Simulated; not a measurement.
# VN2: magnetic order and moments

Aim, for VN2: find which magnetic order is lowest.

Method: DFT PBEsol, scalar-relativistic, plane waves, PAW for the base; runs at other levels say so in their headings and inputs.

1 further run of the same task is left out (set aside as unsound or not needed).

**1. The starting structure**

It takes space group I4/mcm (No. 140, tetragonal). Conventional cell: a = 4.301 Å, b = 4.301 Å, c = 4.983 Å, α = 90.00°, β = 90.00°, γ = 90.00°. Around V (site symmetry 422) lie 8 N at 2.13 Å. N (site symmetry m2m) has 1 N at 1.40 Å and 4 V at 2.13 Å in its first shell of neighbours.

As a file:

```cif
data_structure
_symmetry_space_group_name_H-M 'P 1'
_symmetry_Int_Tables_number 1
_cell_length_a 3.9317
_cell_length_b 3.9317
_cell_length_c 3.9317
_cell_angle_alpha 113.673
_cell_angle_beta 113.673
_cell_angle_gamma 101.359
_cell_volume 46.10
loop_
_atom_site_label
_atom_site_type_symbol
_atom_site_fract_x
_atom_site_fract_y
_atom_site_fract_z
_atom_site_occupancy
V1 V 0.25000 0.25000 0.00000 1
V2 V 0.75000 0.75000 0.00000 1
N1 N 0.11510 0.61510 0.73020 1
N2 N 0.61510 0.88490 0.50000 1
N3 N 0.88490 0.38490 0.26980 1
N4 N 0.38490 0.11510 0.50000 1
```

Source of the structure: the Crystallography Open Database. It is taken as it stands there.

**2. The base input**

input.yaml reads:

```yaml
crystal:
  lattice:
    - [-2.15075, 2.15075, 2.49135]
    - [2.15075, -2.15075, 2.49135]
    - [2.15075, 2.15075, -2.49135]
  atoms:
    - { symbol: V, position: [0.25, 0.25, 0.0] }
    - { symbol: V, position: [0.75, 0.75, 0.0] }
    - { symbol: "N", position: [0.1151, 0.6151, 0.7302] }
    - { symbol: "N", position: [0.6151, 0.8849, 0.5] }
    - { symbol: "N", position: [0.8849, 0.3849, 0.2698] }
    - { symbol: "N", position: [0.3849, 0.1151, 0.5] }
basis:
  ecutwfc: 420
kpoints:
  mp_grid: { grid: [12, 12, 12] }
hamiltonian:
  xc: pbesol
scf:
  occupations: { method: gaussian, width: 0.1 }
output:
  forces: true
  stress: true
  eigenvalues: true
  populations: true
  write_density: true
  write_potential: true
  elf: true
  volumetric_format: npy
```

It was run beforehand and gave: -1214.6234 eV/atom at zero smearing, pressure -11.60 GPa, largest force 0.460 eV/Å, no gap on the mesh, in 6 SCF cycles and 26 s.

**3. Magnetic start: large parallel starting moments**

input.yaml, as its differences from that of step 2:

```diff
@@ -6,4 +6,4 @@
   atoms:
-    - { symbol: V, position: [0.25, 0.25, 0.0] }
-    - { symbol: V, position: [0.75, 0.75, 0.0] }
+    - { symbol: V, position: [0.25, 0.25, 0.0], spin: 3.5 }
+    - { symbol: V, position: [0.75, 0.75, 0.0], spin: 3.5 }
     - { symbol: "N", position: [0.1151, 0.6151, 0.7302] }
@@ -20,2 +20,3 @@
   occupations: { method: gaussian, width: 0.1 }
+  lower_state_search: "off"
 output:
@@ -25,5 +26,3 @@
   populations: true
-  write_density: true
-  write_potential: true
-  elf: true
-  volumetric_format: npy
+magnetization:
+  spin_polarized: true
```

Started as:

```
dft run input.yaml --threads 1 --pin off --max-ram 2560MiB --backend cpu --events-out ev --progress --plain --runs-dir out
```

The log of the run (excerpt; [...] marks lines left out):

```text
Warning: RAYON_NUM_THREADS=1 ignored (pool sized by the plan → 1); use --threads N
[...]
Pseudopotentials: kind: paw
Pseudopotential: V, paw, valence charge 13, recommended cutoff 420 eV (normal), V.paw
Pseudopotential: N, paw, valence charge 5, recommended cutoff 420 eV (normal), N.paw
Functional definition: PBEsol
[...]
Crystal: 6 atoms, lattice volume = 46.097 Å³
Basis set: ecut = 420 eV, 873 PW (Γ), exchange–correlation on 54×54×54 points (8 copies of the dense FFT grid, shifted against one another)
Bands: 33, of which v1, the nominal top of the filled ones, is band 23 counted from 1 (22 counted from 0)
Symmetry: 16 space group operations
Space group: I4/mcm (ITA 140), of the structure as read, at distance tolerance 3.6e-5 Å
Magnetic group: BNS 140.541 (UNI 1201), of the structure as read, at distance tolerance 3.6e-5 Å
k-points: 163 of 1728
[...]
Starting moments: Σ|m| = 7 μB on 2 of 6 sites
[...]
SCF iter   1: F=—  HF=-7286.020556 eV  |F-HF|=—  |Δ(HF+E_count)|=         —  Δρ=1.83e-1 (↑1.13e-1 ↓1.83e-1)  dr2=9.22e0  dr2_m=8.12e0  M=1.951 μB ∫|m|=3.503 μB  β_m=0.30  ethr=3.10e-3  ⟨swp⟩=5.4  Hψ=38688  notcnv=0
[...]
spin=Collinear: Kerker preconditioning applied to the charge; magnetization (m = ρ↑ − ρ↓) channel mixes plain (no charge-response kernel on spin).
[...]
spin-set hold released at iteration 8 (site moments contracting): the magnetisation degrees of freedom join the quasi-Newton model from the next iteration; the mixer history was flushed
[...]
WARN: the starting moments were not kept: the SCF closed with an absolute magnetisation of 1.4e-5 μB, where they sum to 7 μB in size (2 sites). That is at most 0.1 of that sum. Measured as dr2_m measures the in/out step, that magnetisation stands 8.3e-11 eV from none, at or under the [...]
SCF converged after 18 iterations
Magnetization: 0.0000 μB (23.0000 up, 23.0000 down)
Absolute magnetization: 0.0000 μB (∫|ρ↑−ρ↓|, with the PAW one-centre terms)
Spin contamination: 0.0000 ħ² per cell (⟨S²⟩ above its minimum at these occupations)
Per-site moments (μB) at R_I (Å): [(5.5922737907324055e-6, 0.8787316032113226), (5.592273790671393e-6, 0.8787316032113226), (-1.53635763762749e-7, 0.5776492279774091), (-1.536357638173467e-7, 0.5776492279774091), (-1.5363576376629676e-7, 0.5776492279774091), (-1.536357637049231e-7, [...]
Free energy (F): -7287.746827 eV
[...]
E sigma→0 (E₀):  -7287.740209 eV
Entropy (-TS):   -0.013237 eV (-2.206 meV/atom)
Fermi energy:    17.233584 eV
[...]
--- Forces (eV/Å), atoms counted from 1 ---
  atom   1  V      0.00000000     0.00000000     0.00000000
  atom   2  V      0.00000000     0.00000000     0.00000000
  atom   3  N     -0.32512950    -0.32512950     0.00000000
  atom   4  N      0.32512950    -0.32512950     0.00000000
  atom   5  N      0.32512950     0.32512950     0.00000000
  atom   6  N     -0.32512950     0.32512950    -0.00000000
[...]
--- Stress (GPa, compression-positive) ---
      -11.488831       0.000000       0.000000
        0.000000     -11.488831       0.000000
       -0.000000      -0.000000     -11.822369
  P = ⅓ Tr σ = -11.6000 GPa (-116.000 kbar)
--- Band table (eV; the first three rows and the last of 326) ---
[...]
--- Löwdin populations: 6 sites ---
  site symbol       q [e]    m [muB]
     0      V     12.0509     0.0000
     1      V     12.0509     0.0000
     2      N      5.4208    -0.0000
     3      N      5.4208    -0.0000
     4      N      5.4208    -0.0000
     5      N      5.4208    -0.0000
  spilling = 0.004676 (of n_electrons = 46.000000)
```

Run time: 97 s. Hardware: 1 thread of Intel Xeon at 2.50GHz (Skylake/Cascade Lake), shared host; peak memory 0.6 GiB.

Read-out: -1214.6234 eV/atom at zero smearing, pressure -11.60 GPa, largest force 0.460 eV/Å and no gap on the mesh. The moments have vanished. The log warns that the starting moments were lost.

**4. Start: antiferromagnetic in the cell, signs +-**

input.yaml, as its differences from that of step 3:

```diff
@@ -6,4 +6,4 @@
   atoms:
-    - { symbol: V, position: [0.25, 0.25, 0.0], spin: 3.5 }
-    - { symbol: V, position: [0.75, 0.75, 0.0], spin: 3.5 }
+    - { symbol: V, position: [0.25, 0.25, 0.0], spin: 2.0 }
+    - { symbol: V, position: [0.75, 0.75, 0.0], spin: -2.0 }
     - { symbol: "N", position: [0.1151, 0.6151, 0.7302] }
```

Started as:

```
dft run input.yaml --threads 1 --pin off --max-ram 2560MiB --backend cpu --events-out ev --progress --plain --runs-dir out
```

The log of the run (excerpt; [...] marks lines left out):

```text
Warning: RAYON_NUM_THREADS=1 ignored (pool sized by the plan → 1); use --threads N
[...]
[... 4 set-up lines as earlier in the session ...]
[...]
Crystal: 6 atoms, lattice volume = 46.097 Å³
Basis set: ecut = 420 eV, 873 PW (Γ), exchange–correlation on 54×54×54 points (8 copies of the dense FFT grid, shifted against one another)
Bands: 31, of which v1, the nominal top of the filled ones, is band 23 counted from 1 (22 counted from 0)
Symmetry: 8 space group operations
Space group: I422 (ITA 97), of the structure as read, at distance tolerance 3.6e-5 Å
Magnetic group: BNS 140.549 (UNI 1209), of the structure as read, at distance tolerance 3.6e-5 Å
k-points: 163 of 1728 (time reversal used)
[...]
Starting moments: Σ|m| = 4 μB on 2 of 6 sites
Starting magnetic order: antiferromagnet; an inversion exchanges its spin sublattices: spin-degenerate at every k-point
[...]
WARN: the starting moments were not kept: the SCF closed with an absolute magnetisation of 2.6e-5 μB, where they sum to 4 μB in size (2 sites). That is at most 0.1 of that sum. Measured as dr2_m measures the in/out step, that magnetisation stands 2.5e-10 eV from none, at or under the [...]
Free energy (F): -7287.746827 eV
[...]
E sigma→0 (E₀):  -7287.740209 eV
Entropy (-TS):   -0.013237 eV (-2.206 meV/atom)
Fermi energy:    17.233584 eV
[...]
--- Forces (eV/Å), atoms counted from 1 ---
  atom   1  V     -0.00000000     0.00000000    -0.00000000
  atom   2  V      0.00000000     0.00000000    -0.00000000
  atom   3  N     -0.32512947    -0.32512947     0.00000000
  atom   4  N      0.32512947    -0.32512947    -0.00000000
  atom   5  N      0.32512947     0.32512947     0.00000000
  atom   6  N     -0.32512947     0.32512947     0.00000000
[...]
--- Stress (GPa, compression-positive) ---
      -11.488818       0.000000       0.000000
        0.000000     -11.488818       0.000000
        0.000000       0.000000     -11.822386
  P = ⅓ Tr σ = -11.6000 GPa (-116.000 kbar)
--- Band table (eV; the first three rows and the last of 326) ---
[...]
--- Löwdin populations: 6 sites ---
  site symbol       q [e]    m [muB]
     0      V     12.0509     0.0000
     1      V     12.0509     0.0000
     2      N      5.4208    -0.0000
     3      N      5.4208    -0.0000
     4      N      5.4208    -0.0000
     5      N      5.4208    -0.0000
  spilling = 0.004676 (of n_electrons = 46.000000)
```

Wall time 3.1 min (1 thread of Intel Xeon at 2.50GHz (Skylake/Cascade Lake), shared host); peak memory 0.68 GiB.

Result: -1214.6234 eV/atom at zero smearing, pressure -11.60 GPa, largest force 0.460 eV/Å and no gap on the mesh. The moments have vanished. The log warns that the starting moments were lost.

**5. The magnetic starts in order of energy**

All runs keep the base geometry. Signs run over the atoms with starting moments. Energies are extrapolated to zero smearing. The moments by site are integrated in spheres around the atoms, sized by the neighbour distance.

```tsv
start	ends	energy above the lowest (meV/atom)	site moments (μB)	gap on the mesh (eV)	pressure (GPa)	CPU time
no spin	non-magnetic (imposed)	0.00	none	metal	-11.6	26 s
large parallel starting moments	non-magnetic	0.00	none over 0.05	metal	-11.6	97 s
antiferromagnetic in the cell, signs +-	non-magnetic	0.00	none over 0.05	metal	-11.6	3.1 min
```

**6. Magnetic start with r2SCAN: no spin polarisation**

input.yaml, as its differences from that of step 4:

```diff
@@ -6,4 +6,4 @@
   atoms:
-    - { symbol: V, position: [0.25, 0.25, 0.0], spin: 2.0 }
-    - { symbol: V, position: [0.75, 0.75, 0.0], spin: -2.0 }
+    - { symbol: V, position: [0.25, 0.25, 0.0] }
+    - { symbol: V, position: [0.75, 0.75, 0.0] }
     - { symbol: "N", position: [0.1151, 0.6151, 0.7302] }
@@ -13,3 +13,3 @@
 basis:
-  ecutwfc: 420
+  ecutwfc: 500
 kpoints:
@@ -17,3 +17,3 @@
 hamiltonian:
-  xc: pbesol
+  xc: r2scan
 scf:
@@ -25,4 +25 @@
   eigenvalues: true
-  populations: true
-magnetization:
-  spin_polarized: true
```

Started as:

```
dft run input.yaml --threads 1 --pin off --max-ram 2560MiB --backend cpu --events-out ev --progress --plain --runs-dir out
```

The log of the run (excerpt; [...] marks lines left out):

```text
Warning: RAYON_NUM_THREADS=1 ignored (pool sized by the plan → 1); use --threads N
[...]
[... 1 set-up line as earlier in the session ...]
Pseudopotential: V, paw, valence charge 13, recommended cutoff 500 eV (meta_gga), V.paw
Pseudopotential: N, paw, valence charge 5, recommended cutoff 500 eV (meta_gga), N.paw
Functional definition: r2SCAN
[...]
Crystal: 6 atoms, lattice volume = 46.097 Å³
Basis set: ecut = 500 eV, 1145 PW (Γ), exchange–correlation on 120×120×120 points (64 copies of the dense FFT grid, shifted against one another)
Bands: 29, of which v1, the nominal top of the filled ones, is band 23 counted from 1 (22 counted from 0)
[... 2 set-up lines as earlier in the session ...]
k-points: 163 of 1728
[...]
SCF iter   1: F=-7375.845435 eV  HF=-7375.937645 eV  |F-HF|=9.22e-2  |Δ(HF+E_count)|=         —  Δρ=3.56e-2  dr2=4.95e-1  dr2_τ=5.63e-1  ethr=1.77e-3  ⟨swp⟩=5.4  Hψ=19035  notcnv=0
[...]
SCF iter   9: F=-7376.191708 eV  HF=-7376.191708 eV  |F-HF|=7.17e-10  |Δ(HF+E_count)|=   4.18e-8  Δρ=1.67e-6  dr2=1.68e-9  dr2_τ=3.41e-11  ethr=2.17e-10  ⟨swp⟩=8.1  Hψ=17402  notcnv=0
[...]
SCF converged after 9 iterations
Free energy (F): -7376.191708 eV
[...]
E sigma→0 (E₀):  -7376.186506 eV
Entropy (-TS):   -0.010404 eV (-1.734 meV/atom)
Fermi energy:    17.303323 eV
[...]
--- Forces (eV/Å), atoms counted from 1 ---
  atom   1  V      0.00000000     0.00000000     0.00000000
  atom   2  V      0.00000000     0.00000000     0.00000000
  atom   3  N     -0.26487659    -0.26487659     0.00000000
  atom   4  N      0.26487659    -0.26487659     0.00000000
  atom   5  N      0.26487659     0.26487659     0.00000000
  atom   6  N     -0.26487659     0.26487659     0.00000000
[...]
--- Stress (GPa, compression-positive) ---
       -4.431389       0.000000      -0.000000
        0.000000      -4.431389       0.000000
        0.000000      -0.000000      -9.996090
  P = ⅓ Tr σ = -6.2863 GPa (-62.863 kbar)
--- Band table (eV; the first three rows and the last of 163) ---
[...]
```

It took 43 s on 1 thread of Intel Xeon at 2.50GHz (Skylake/Cascade Lake), shared host; peak memory 0.62 GiB.

This run gives -1229.3644 eV/atom at zero smearing, pressure -6.29 GPa, largest force 0.375 eV/Å and no gap on the mesh.

(Continued in part 2 of 2.)
